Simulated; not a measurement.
# Hf: a two-dimensional strain map, part 2 of 3

This session takes Hf and sets out to map the energy over biaxial and axial strain.

DFT r2SCAN, scalar-relativistic, plane waves, PAW. Earlier steps stand in the parts before.

### 14 Point p = -0.015, q = -0.030

File input.yaml:

```yaml
crystal:
  lattice:
    - [-1.777925, 1.777925, 1.75085]
    - [1.777925, -1.777925, 1.75085]
    - [1.777925, 1.777925, -1.75085]
  atoms:
    - { symbol: Hf, position: [0.0, 0.0, 0.0] }
basis:
  ecutwfc: 500
kpoints:
  mp_grid: { grid: [18, 18, 18] }
hamiltonian:
  xc: r2scan
scf:
  occupations: { method: gaussian, width: 0.15 }
output:
  forces: true
  stress: true
  eigenvalues: true
```

Launch:

```
> dft run input.yaml --threads 1 --pin off --max-ram 2560MiB --backend cpu --events-out ev --progress --plain --runs-dir out
```

The program printed, shortened:

```text
[...]
SCF converged after 7 iterations
Free energy (F): -15732.864330 eV
[...]
E sigma→0 (E₀):  -15732.854218 eV
Entropy (-TS):   -0.020224 eV (-20.224 meV/atom)
Fermi energy:    19.696308 eV
[...]
--- Forces (eV/Å), atoms counted from 1 ---
  atom   1  Hf     0.00000000    -0.00000000    -0.00000000
[...]
--- Stress (GPa, compression-positive) ---
        0.443856       0.000000       0.000000
        0.000000       0.443856       0.000000
        0.000000       0.000000      -0.369128
  P = ⅓ Tr σ = 0.1729 GPa (1.729 kbar)
--- Band table (eV; the first three rows and the last of 480) ---
  k-point 0: bands = ["-43.5991", "-11.1918", "-11.1918", "-11.1899", "7.9775", "7.9775", "7.9791", "8.0580", "8.0580", "8.0611", "8.0878", "12.2754", "21.3216", "21.5112", "21.5112", "24.1774", "24.4347"]
[...]
```

It took 17 s on 1 thread of Arm Neoverse V2, shared host; peak memory 0.52 GiB.

### 15 At p = -0.015, q = 0.000

input.yaml, as its differences from that of step 14:

```diff
@@ -2,5 +2,5 @@
   lattice:
-    - [-1.777925, 1.777925, 1.75085]
-    - [1.777925, -1.777925, 1.75085]
-    - [1.777925, 1.777925, -1.75085]
+    - [-1.777925, 1.777925, 1.805]
+    - [1.777925, -1.777925, 1.805]
+    - [1.777925, 1.777925, -1.805]
   atoms:
```

Launch:

```
> dft run input.yaml --threads 1 --pin off --max-ram 2560MiB --backend cpu --events-out ev --progress --plain --runs-dir out
```

The program printed, shortened:

```text
[...]
SCF converged after 7 iterations
Free energy (F): -15732.858575 eV
[...]
E sigma→0 (E₀):  -15732.847798 eV
Entropy (-TS):   -0.021555 eV (-21.555 meV/atom)
Fermi energy:    19.042988 eV
[...]
--- Forces (eV/Å), atoms counted from 1 ---
  atom   1  Hf     0.00000000    -0.00000000    -0.00000000
[...]
--- Stress (GPa, compression-positive) ---
       -3.032967       0.000000       0.000000
        0.000000      -3.032967       0.000000
        0.000000       0.000000      -2.229538
  P = ⅓ Tr σ = -2.7652 GPa (-27.652 kbar)
--- Band table (eV; the first three rows and the last of 480) ---
  k-point 0: bands = ["-44.3458", "-11.9648", "-11.9635", "-11.9635", "7.2275", "7.2287", "7.2287", "7.3001", "7.3030", "7.3030", "7.3281", "11.7167", "20.7076", "20.7076", "20.8851", "23.4190", "23.6580"]
[...]
```

Run time: 19 s. Hardware: 1 thread of Arm Neoverse V2, shared host; peak memory 0.52 GiB.

### 16 p = -0.015, q = 0.030

input.yaml, as its differences from that of step 15:

```diff
@@ -2,5 +2,5 @@
   lattice:
-    - [-1.777925, 1.777925, 1.805]
-    - [1.777925, -1.777925, 1.805]
-    - [1.777925, 1.777925, -1.805]
+    - [-1.777925, 1.777925, 1.85915]
+    - [1.777925, -1.777925, 1.85915]
+    - [1.777925, 1.777925, -1.85915]
   atoms:
```

Launch:

```
> dft run input.yaml --threads 1 --pin off --max-ram 2560MiB --backend cpu --events-out ev --progress --plain --runs-dir out
```

The program printed, shortened:

```text
[...]
SCF converged after 7 iterations
Free energy (F): -15732.846273 eV
[...]
E sigma→0 (E₀):  -15732.834599 eV
Entropy (-TS):   -0.023349 eV (-23.349 meV/atom)
Fermi energy:    18.435121 eV
[...]
--- Forces (eV/Å), atoms counted from 1 ---
  atom   1  Hf     0.00000000    -0.00000000    -0.00000000
[...]
--- Stress (GPa, compression-positive) ---
       -6.108623       0.000000       0.000000
        0.000000      -6.108623      -0.000000
        0.000000       0.000000      -3.460070
  P = ⅓ Tr σ = -5.2258 GPa (-52.258 kbar)
--- Band table (eV; the first three rows and the last of 480) ---
  k-point 0: bands = ["-45.0617", "-12.7027", "-12.7009", "-12.7009", "6.5089", "6.5116", "6.5116", "6.5725", "6.5805", "6.5805", "6.6011", "11.1931", "19.9674", "19.9674", "20.4668", "22.4594", "23.1239"]
[...]
```

Run time: 20 s. Hardware: 1 thread of Arm Neoverse V2, shared host; peak memory 0.53 GiB.

### 17 Point p = 0.000, q = -0.015

input.yaml, as its differences from that of step 16:

```diff
@@ -2,5 +2,5 @@
   lattice:
-    - [-1.777925, 1.777925, 1.85915]
-    - [1.777925, -1.777925, 1.85915]
-    - [1.777925, 1.777925, -1.85915]
+    - [-1.805, 1.805, 1.777925]
+    - [1.805, -1.805, 1.777925]
+    - [1.805, 1.805, -1.777925]
   atoms:
```

Launch:

```
> dft run input.yaml --threads 1 --pin off --max-ram 2560MiB --backend cpu --events-out ev --progress --plain --runs-dir out
```

The program printed, shortened:

```text
[...]
SCF converged after 7 iterations
Free energy (F): -15732.851163 eV
[...]
E sigma→0 (E₀):  -15732.840115 eV
Entropy (-TS):   -0.022097 eV (-22.097 meV/atom)
Fermi energy:    18.725750 eV
[...]
--- Forces (eV/Å), atoms counted from 1 ---
  atom   1  Hf     0.00000000     0.00000000     0.00000000
[...]
--- Stress (GPa, compression-positive) ---
       -3.786182       0.000000       0.000000
        0.000000      -3.786182       0.000000
        0.000000       0.000000      -4.765808
  P = ⅓ Tr σ = -4.1127 GPa (-41.127 kbar)
--- Band table (eV; the first three rows and the last of 480) ---
  k-point 0: bands = ["-44.7116", "-12.3419", "-12.3419", "-12.3407", "6.8609", "6.8609", "6.8620", "6.9308", "6.9308", "6.9333", "6.9564", "11.4468", "20.3153", "20.4939", "20.4939", "23.0439", "23.2838"]
[...]
```

Wall time 19 s (1 thread of Arm Neoverse V2, shared host); peak memory 0.53 GiB.

### 18 Point p = 0.000, q = 0.015

input.yaml, as its differences from that of step 17:

```diff
@@ -2,5 +2,5 @@
   lattice:
-    - [-1.805, 1.805, 1.777925]
-    - [1.805, -1.805, 1.777925]
-    - [1.805, 1.805, -1.777925]
+    - [-1.805, 1.805, 1.832075]
+    - [1.805, -1.805, 1.832075]
+    - [1.805, 1.805, -1.832075]
   atoms:
```

Launch:

```
> dft run input.yaml --threads 1 --pin off --max-ram 2560MiB --backend cpu --events-out ev --progress --plain --runs-dir out
```

The program printed, shortened:

```text
[...]
SCF converged after 7 iterations
Free energy (F): -15732.827369 eV
[...]
E sigma→0 (E₀):  -15732.815641 eV
Entropy (-TS):   -0.023455 eV (-23.455 meV/atom)
Fermi energy:    18.108277 eV
[...]
--- Forces (eV/Å), atoms counted from 1 ---
  atom   1  Hf     0.00000000     0.00000000     0.00000000
[...]
--- Stress (GPa, compression-positive) ---
       -6.910137      -0.000000       0.000000
       -0.000000      -6.910137       0.000000
        0.000000       0.000000      -5.978411
  P = ⅓ Tr σ = -6.5996 GPa (-65.996 kbar)
--- Band table (eV; the first three rows and the last of 480) ---
  k-point 0: bands = ["-45.4276", "-13.0789", "-13.0781", "-13.0781", "6.1427", "6.1435", "6.1435", "6.2057", "6.2081", "6.2081", "6.2297", "10.9249", "19.7299", "19.7299", "19.8972", "22.3212", "22.5440"]
[...]
```

Run time: 19 s. Hardware: 1 thread of Arm Neoverse V2, shared host; peak memory 0.53 GiB.

### 19 At p = 0.015, q = -0.030

input.yaml, as its differences from that of step 18:

```diff
@@ -2,5 +2,5 @@
   lattice:
-    - [-1.805, 1.805, 1.832075]
-    - [1.805, -1.805, 1.832075]
-    - [1.805, 1.805, -1.832075]
+    - [-1.832075, 1.832075, 1.75085]
+    - [1.832075, -1.832075, 1.75085]
+    - [1.832075, 1.832075, -1.75085]
   atoms:
```

Launch:

```
> dft run input.yaml --threads 1 --pin off --max-ram 2560MiB --backend cpu --events-out ev --progress --plain --runs-dir out
```

The program printed, shortened:

```text
Warning: RAYON_NUM_THREADS=1 ignored (pool sized by the plan → 1); use --threads N
[...]
Pseudopotentials: kind: paw
Pseudopotential: Hf, paw, valence charge 26, recommended cutoff 500 eV (meta_gga), Hf.paw
Functional definition: r2SCAN
[...]
Crystal: 1 atoms, lattice volume = 23.507 Å³
Basis set: ecut = 500 eV, 619 PW (Γ), exchange–correlation on 96×96×96 points (64 copies of the dense FFT grid, shifted against one another)
[...]
  atom   1  Hf    -0.00000000     0.00000000    -0.00000000
[...]
--- Stress (GPa, compression-positive) ---
       -4.258553       0.000000       0.000000
        0.000000      -4.258553       0.000000
        0.000000       0.000000      -7.260440
  P = ⅓ Tr σ = -5.2592 GPa (-52.592 kbar)
--- Band table (eV; the first three rows and the last of 480) ---
  k-point 0: bands = ["-45.0605", "-12.7018", "-12.7018", "-12.6972", "6.5106", "6.5106", "6.5137", "6.5769", "6.5769", "6.5832", "6.6022", "11.1934", "19.7759", "20.3141", "20.3141", "22.4339", "23.1522"]
[...]
```

Run time: 20 s. Hardware: 1 thread of Arm Neoverse V2, shared host; peak memory 0.53 GiB.

### 20 At p = 0.015, q = 0.000

input.yaml, as its differences from that of step 19:

```diff
@@ -2,5 +2,5 @@
   lattice:
-    - [-1.832075, 1.832075, 1.75085]
-    - [1.832075, -1.832075, 1.75085]
-    - [1.832075, 1.832075, -1.75085]
+    - [-1.832075, 1.832075, 1.805]
+    - [1.832075, -1.832075, 1.805]
+    - [1.832075, 1.832075, -1.805]
   atoms:
```

Launch:

```
> dft run input.yaml --threads 1 --pin off --max-ram 2560MiB --backend cpu --events-out ev --progress --plain --runs-dir out
```

The program printed, shortened:

```text
[...]
SCF converged after 7 iterations
Free energy (F): -15732.811375 eV
[...]
E sigma→0 (E₀):  -15732.799410 eV
Entropy (-TS):   -0.023930 eV (-23.930 meV/atom)
Fermi energy:    17.808217 eV
[...]
--- Forces (eV/Å), atoms counted from 1 ---
  atom   1  Hf     0.00000000     0.00000000    -0.00000000
[...]
--- Stress (GPa, compression-positive) ---
       -7.392618      -0.000000       0.000000
       -0.000000      -7.392618       0.000000
       -0.000000       0.000000      -8.459634
  P = ⅓ Tr σ = -7.7483 GPa (-77.483 kbar)
--- Band table (eV; the first three rows and the last of 480) ---
  k-point 0: bands = ["-45.7781", "-13.4384", "-13.4384", "-13.4377", "5.7917", "5.7917", "5.7924", "5.8524", "5.8524", "5.8543", "5.8743", "10.6726", "19.3570", "19.5253", "19.5253", "21.9640", "22.1875"]
[...]
```

Run time: 19 s. Hardware: 1 thread of Arm Neoverse V2, shared host; peak memory 0.53 GiB.

### 21 Point p = 0.015, q = 0.030

File input.yaml:

```yaml
crystal:
  lattice:
    - [-1.832075, 1.832075, 1.85915]
    - [1.832075, -1.832075, 1.85915]
    - [1.832075, 1.832075, -1.85915]
  atoms:
    - { symbol: Hf, position: [0.0, 0.0, 0.0] }
basis:
  ecutwfc: 500
kpoints:
  mp_grid: { grid: [18, 18, 18] }
hamiltonian:
  xc: r2scan
scf:
  occupations: { method: gaussian, width: 0.15 }
output:
  forces: true
  stress: true
  eigenvalues: true
  write_density: true
  write_potential: true
  elf: true
  volumetric_format: npy
```

Launch:

```
> dft run input.yaml --threads 1 --pin off --max-ram 2560MiB --backend cpu --events-out ev --progress --plain --runs-dir out
```

The program printed:

```text
Warning: RAYON_NUM_THREADS=1 ignored (pool sized by the plan → 1); use --threads N
Engine: dft, aarch64-unknown-linux-gnu
Pseudopotentials: kind: paw
Pseudopotential: Hf, paw, valence charge 26, recommended cutoff 500 eV (meta_gga), Hf.paw
Functional definition: r2SCAN
  parameter k0 = 0.174
  parameter k1 = 0.065
  parameter a1 = 4.9479
  exchange = r2scan_x(k0 = k0, k1 = k1, a1 = a1)
  correlation = r2scan_c
Crystal: 1 atoms, lattice volume = 24.961 Å³
Basis set: ecut = 500 eV, 627 PW (Γ), exchange–correlation on 96×96×96 points (64 copies of the dense FFT grid, shifted against one another)
Bands: 17, of which v1, the nominal top of the filled ones, is band 13 counted from 1 (12 counted from 0)
Symmetry: 16 space group operations
Space group: I4/mmm (ITA 139), of the structure as read, at distance tolerance 2.9e-5 Å
k-points: 480 of 5832
Non-local potential: Hf, projectors of the file, l = 0: 3, l = 1: 2, l = 2: 2, l = 3: 3
PAW form: soft (Blöchl's): semilocal exchange-correlation on the pseudo side does not see the compensation charge
PAW frozen core: Hf, regenerated for the run's functional (the file was generated under x = pbe(κ = 0.804, μ = 0.2195149727645171), c = pbe(β = 0.06672455060314922))
PAW one-centre angular grid: Hf, 974 points (default); XC on 160 Gauss nodes
Initial density: superposition of atomic densities (neutral atoms: chi_scale 0, normalization atom), corrected by the library's trained network
Initial wavefunctions: pseudopotential atomic-orbital guess
Functional: x = r2scan, c = r2scan; τ floored in thin density (d = 2e-4 eV/Å³)
SCF iter   1: F=—  HF=-15732.772750 eV  |F-HF|=—  |Δ(HF+E_count)|=         —  Δρ=7.45e-3  dr2=7.14e-3  dr2_τ=1.94e-2  ethr=1.77e-3  ⟨swp⟩=4.1  Hψ=33444  notcnv=0
preconditioner: auto → Kerker (q_TF=auto, 2.747 Å⁻¹)  [metal: Δε(μ)=0.005 eV  Ē_g=19.214 eV  σ=0.150 eV  W_gap=0.02  n_scr=12 (ndim 8)  ℏωp=36.4 eV  f_vac=0.000  D(μ)=2.23/eV (n_scr^D=18)]
SCF iter   2: F=—  HF=-15732.770902 eV  |F-HF|=—  |Δ(HF+E_count)|=   1.85e-3  Δρ=3.31e-3  dr2=2.07e-3  dr2_τ=8.54e-4  ethr=2.75e-5  ⟨swp⟩=2.0  Hψ=18490  notcnv=0
SCF iter   3: F=—  HF=-15732.770662 eV  |F-HF|=—  |Δ(HF+E_count)|=   2.40e-4  Δρ=2.68e-3  dr2=1.23e-3  dr2_τ=1.31e-4  ethr=7.98e-6  ⟨swp⟩=2.3  Hψ=13660  notcnv=0
SCF iter   4: F=—  HF=-15732.771249 eV  |F-HF|=—  |Δ(HF+E_count)|=   5.88e-4  Δρ=4.55e-4  dr2=3.11e-5  dr2_τ=2.83e-6  ethr=4.73e-6  ⟨swp⟩=2.0  Hψ=14354  notcnv=0
SCF iter   5: F=—  HF=-15732.771244 eV  |F-HF|=—  |Δ(HF+E_count)|=   5.09e-6  Δρ=1.20e-4  dr2=4.07e-6  dr2_τ=4.39e-7  ethr=1.20e-7  ⟨swp⟩=2.0  Hψ=14386  notcnv=0
SCF iter   6: F=—  HF=-15732.771245 eV  |F-HF|=—  |Δ(HF+E_count)|=   8.15e-7  Δρ=2.68e-5  dr2=8.84e-8  dr2_τ=2.33e-8  ethr=3.85e-10  ⟨swp⟩=7.0  Hψ=58188  notcnv=0
SCF iter   7: F=-15732.771245 eV  HF=-15732.771245 eV  |F-HF|=1.60e-9  |Δ(HF+E_count)|=   1.52e-7  Δρ=4.67e-6  dr2=4.27e-9  dr2_τ=4.27e-10  ethr=3.40e-10  ⟨swp⟩=8.2  Hψ=54559  notcnv=0
SCF 1 converged in 7 iterations: F = -15732.771245 eV  dr2 = 4.27e-9
  Residual-converged pass: ⟨swp⟩=1.0  Hψ=10080  notcnv=0  max |occ|·‖R‖ = 7.1e-9 eV (tolerance 1.0e-8 eV)  dr2=4.27e-9  dr2_τ=4.27e-10  dr2_onsite=8.09e-10  max |Δocc| = 7.5e-11
SCF converged after 7 iterations
Free energy (F): -15732.771245 eV
Harris-Foulkes:  -15732.771245 eV  (|F-HF|=1.60e-9)
Internal energy: -15732.746164 eV  (E = F + TS)
E sigma→0 (E₀):  -15732.758705 eV
Entropy (-TS):   -0.025081 eV (-25.081 meV/atom)
Fermi energy:    17.224606 eV
--- Per-component energies (eV) ---
  E_band       = -45.519172
  E_kinetic    = 420.288625
  E_local      = -5358.659880  (includes V_loc(G=0)·N_el)
  E_nonlocal   = -1249.396712
  E_hartree    = 2497.708757
  E_xc         = -281.619297
  E_vxc        = -290.767756  (∫ρ·V_xc dr)
  E_paw        = -6951.003802  (= ΣΔE_a)
  E_vpaw       = 1423.266311  (= ΣTr[D̂ρ^β])
  E_aug_tail   = -0.000001  (compensation charges beyond the density's cutoff)
  E_vtau       = 14.332952  (kinetic-family band-sum trace: ∫τ·v_τ [+ j·A + Jᵃ·Aᵃ] dr)
  E_ewald      = -4810.385376
  E_core_change = 0.321522  (= ΣΔE_core)
  E_smearing   = -0.025081  (= −TS)
  E_closure    = 0.000000  (closes the sum)
  Σ components = -15732.771245   (vs F -15732.771245, Δ=0.00e0)
--- Forces (eV/Å), atoms counted from 1 ---
  atom   1  Hf    -0.00000000     0.00000000    -0.00000000
  max |Σ_I F_I| component: 3.45e-31 eV/Å
--- Stress (GPa, compression-positive) ---
      -10.195146      -0.000000       0.000000
       -0.000000     -10.195146       0.000000
       -0.000000       0.000000      -9.192446
  P = ⅓ Tr σ = -9.8609 GPa (-98.609 kbar)
--- Band table (eV; the first three rows and the last of 480) ---
  k-point 0: bands = ["-46.4642", "-14.1412", "-14.1409", "-14.1409", "5.1042", "5.1046", "5.1046", "5.1589", "5.1607", "5.1607", "5.1793", "10.1844", "18.7988", "18.7988", "18.9565", "21.2749", "21.4826"]
  k-point 1: bands = ["-46.4629", "-14.1595", "-14.1473", "-14.1411", "5.1052", "5.1054", "5.1058", "5.1586", "5.1596", "5.1602", "5.1778", "10.2908", "18.7215", "18.9007", "18.9234", "21.2782", "21.3634"]
  k-point 2: bands = ["-46.4590", "-14.2125", "-14.1646", "-14.1416", "5.1068", "5.1089", "5.1093", "5.1565", "5.1572", "5.1590", "5.1738", "10.6027", "18.5087", "18.7909", "19.2033", "21.1179", "21.2938"]
  k-point 479: bands = ["-46.3866", "-14.5649", "-14.5472", "-14.5472", "5.0908", "5.1295", "5.1295", "5.1302", "5.1640", "5.1640", "5.1653", "14.9326", "14.9651", "23.4740", "23.5067", "23.5067", "23.6504"]
```

Wall time 26 s (1 thread of Arm Neoverse V2, shared host); peak memory 0.53 GiB.

The maps below are laid out on this run's own conventional cell (a, b, c = 3.664, 3.664, 3.718 Å).

Density in a lattice plane of the grid's cell (edges 3.66 and 3.72 Å, at 0.000 of the third edge), which holds Hf.

Values in e/Å³, 12 rows by 12 columns:
```
23.25 15.43  4.74  0.98  0.22  0.16  0.15  0.16  0.22  0.97  4.74 15.42
 6.82  4.57  1.52  0.42  0.19  0.16  0.15  0.16  0.19  0.42  1.51  4.57
 1.27  0.91  0.41  0.22  0.17  0.16  0.15  0.16  0.17  0.22  0.41  0.91
 0.23  0.21  0.18  0.16  0.16  0.16  0.15  0.16  0.16  0.16  0.18  0.21
 0.16  0.16  0.16  0.15  0.15  0.15  0.15  0.15  0.15  0.15  0.16  0.16
 0.15  0.15  0.15  0.15  0.15  0.15  0.15  0.15  0.15  0.15  0.15  0.15
 0.16  0.16  0.16  0.15  0.15  0.15  0.15  0.15  0.15  0.15  0.16  0.16
 0.23  0.21  0.18  0.16  0.16  0.16  0.15  0.16  0.16  0.16  0.18  0.21
 1.27  0.91  0.41  0.22  0.17  0.16  0.15  0.16  0.17  0.22  0.41  0.91
 6.82  4.57  1.51  0.42  0.19  0.16  0.15  0.16  0.19  0.42  1.52  4.57
23.25 15.42  4.74  0.97  0.22  0.16  0.15  0.16  0.22  0.98  4.74 15.43
35.53 23.52  7.14  1.38  0.24  0.16  0.15  0.16  0.24  1.38  7.14 23.52
```
Columns run along the first of these edges and rows up along the second, over one cell in 12 and 12 even steps from the bottom left corner. Atoms in the plane (fractional): Hf at (0.00, 0.00).

ELF in the same plane.

Ten even steps from '0' (0.12) to '9' (0.84):
```
999996300134543100369999
999985200135653100258999
998753100245654200135789
766421001356665310012466
332100013566766531000123
000001234566666543210000
000112455666666655421100
222345566666666666554322
445566666655555666666554
556666666655555666666665
445566666655555666666554
222345566666666666554322
000112455666666655421100
000001234566666543210000
332100013566766531000123
766421001356665310012466
998753100245654200135789
999985200135653100258999
999996300134543100369999
899996310124542101369999
```
Columns run along the first of these edges and rows up along the second, over one cell in 24 and 20 even steps from the bottom left corner. Atoms in the plane (fractional): Hf at (0.00, 0.00).

Both are smooth fields of the valence electrons: close to the nuclei they are not physical.

The highest ELF values outside the cores: 0.63 between the atoms, 2.0 Å from Hf.

### 22 Point p = 0.030, q = -0.015

File input.yaml:

```yaml
crystal:
  lattice:
    - [-1.85915, 1.85915, 1.777925]
    - [1.85915, -1.85915, 1.777925]
    - [1.85915, 1.85915, -1.777925]
  atoms:
    - { symbol: Hf, position: [0.0, 0.0, 0.0] }
basis:
  ecutwfc: 500
kpoints:
  mp_grid: { grid: [18, 18, 18] }
hamiltonian:
  xc: r2scan
scf:
  occupations: { method: gaussian, width: 0.15 }
output:
  forces: true
  stress: true
  eigenvalues: true
```

Launch:

```
> dft run input.yaml --threads 1 --pin off --max-ram 2560MiB --backend cpu --events-out ev --progress --plain --runs-dir out
```

The program printed, shortened:

```text
Warning: RAYON_NUM_THREADS=1 ignored (pool sized by the plan → 1); use --threads N
[...]
Pseudopotentials: kind: paw
Pseudopotential: Hf, paw, valence charge 26, recommended cutoff 500 eV (meta_gga), Hf.paw
Functional definition: r2SCAN
[...]
Crystal: 1 atoms, lattice volume = 24.581 Å³
Basis set: ecut = 500 eV, 619 PW (Γ), exchange–correlation on 96×96×96 points (64 copies of the dense FFT grid, shifted against one another)
[...]
  atom   1  Hf    -0.00000000     0.00000000     0.00000000
[...]
--- Stress (GPa, compression-positive) ---
       -7.776742      -0.000000      -0.000000
       -0.000000      -7.776742      -0.000000
       -0.000000       0.000000     -10.687364
  P = ⅓ Tr σ = -8.7469 GPa (-87.469 kbar)
--- Band table (eV; the first three rows and the last of 480) ---
  k-point 0: bands = ["-46.1118", "-13.7810", "-13.7810", "-13.7772", "5.4570", "5.4570", "5.4591", "5.5145", "5.5145", "5.5196", "5.5362", "10.4353", "18.8460", "19.3520", "19.3520", "21.3884", "22.0569"]
[...]
```

Run time: 20 s. Hardware: 1 thread of Arm Neoverse V2, shared host; peak memory 0.53 GiB.

### 23 Point p = 0.030, q = 0.015

input.yaml, as its differences from that of step 22:

```diff
@@ -2,5 +2,5 @@
   lattice:
-    - [-1.85915, 1.85915, 1.777925]
-    - [1.85915, -1.85915, 1.777925]
-    - [1.85915, 1.85915, -1.777925]
+    - [-1.85915, 1.85915, 1.832075]
+    - [1.85915, -1.85915, 1.832075]
+    - [1.85915, 1.85915, -1.832075]
   atoms:
```

Launch:

```
> dft run input.yaml --threads 1 --pin off --max-ram 2560MiB --backend cpu --events-out ev --progress --plain --runs-dir out
```

The program printed, shortened:

```text
[...]
SCF converged after 7 iterations
Free energy (F): -15732.747449 eV
[...]
E sigma→0 (E₀):  -15732.734672 eV
Entropy (-TS):   -0.025554 eV (-25.554 meV/atom)
Fermi energy:    16.940668 eV
[...]
--- Forces (eV/Å), atoms counted from 1 ---
  atom   1  Hf     0.00000000     0.00000000    -0.00000000
[...]
--- Stress (GPa, compression-positive) ---
      -10.469869       0.000000       0.000000
        0.000000     -10.469869      -0.000000
        0.000000       0.000000     -11.562099
  P = ⅓ Tr σ = -10.8339 GPa (-108.339 kbar)
--- Band table (eV; the first three rows and the last of 480) ---
  k-point 0: bands = ["-46.7999", "-14.4842", "-14.4842", "-14.4839", "4.7682", "4.7682", "4.7685", "4.8209", "4.8209", "4.8223", "4.8396", "9.9482", "18.4442", "18.6027", "18.6027", "20.9344", "21.1427"]
[...]
```

Run time: 18 s. Hardware: 1 thread of Arm Neoverse V2, shared host; peak memory 0.54 GiB.

[end of part 2 of 3]
